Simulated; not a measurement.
## CS2: the effect of strain

The system is CS2.

```
CELL_PARAMETERS angstrom
3.64579 -2.99431 0.00000
3.64579 2.99431 0.00000
0.00000 0.00000 9.45721
ATOMIC_POSITIONS crystal
S 0.18152 0.81848 0.88687
S 0.31848 0.68152 0.38687
S 0.68152 0.31848 0.61313
S 0.81848 0.18152 0.11313
C 0.50000 0.50000 0.50000
C 0.00000 0.00000 0.00000
```

The cell comes from a database or a generator and needn't be the stable form of this composition.

Alike in all runs:

```yaml
Program: an electronic-structure code
Task: single point
Functional: PBEsol
Potentials_or_basis: built-in PAW
Cutoff: "420 eV (not typed: the program's choice for these potentials)"
k_mesh: 5 × 5 × 3
Occupations: fermi-dirac, width 0.05 eV
Spin: no spin polarisation
Kind_of_strain: uniaxial
```

```csv
strain,gap on the mesh (eV),pressure (GPa),largest force (eV/Å)
-0.04,3.47,2.8,1.90
-0.02,3.45,1.3,0.96
-0.01,3.44,0.6,0.51
0,3.44,-0.1,0.09
0.01,3.42,-0.7,0.33
0.02,3.41,-1.3,0.72
0.04,?,?,?
```

Task: What does the run with strain 0.04 give?

Result: gap on the mesh 3.39 eV; pressure -2.4 GPa; largest force 1.47 eV/Å.

Worked out: A parabola through the other rows of the gap on the mesh, of slope -1.33 eV per unit of strain there, extrapolates to 3.39 eV, against the run's 3.39. A straight line through the other rows of the pressure, of slope -68.4 GPa per unit of strain, extrapolates to -2.8 GPa, against the run's -2.4. A parabola through the other rows of the largest force, of slope 71.7 eV/Å per unit of strain there, extrapolates to 1.68 eV/Å, against the run's 1.47.

Caveats: odd divisions of the mesh miss points on the zone boundary, where band edges often lie, so the gap on the mesh can be too wide; the PAW data sets come from PBE, with cores solved anew for the run's functional, which leaves a small shift of forces and pressure; forces of over 1 eV/Å show positions far from the minimum, so gaps and moduli don't describe the material at rest (some runs).

A k mesh can miss the band edges.

Run times: 7 timed runs behind this (PBEsol single point; inputs of 6 atoms) took 4.8 to 6.9 s of wall time each (median 5.1 s), on one thread of Intel Xeon at 2.3 GHz. Launch command: `dft run input.yaml --threads 1 --pin off --max-ram 3584MiB --backend cpu --events-out ev --progress --plain --runs-dir out`. The hosts were shared, so the times are rough. The program was a development build.
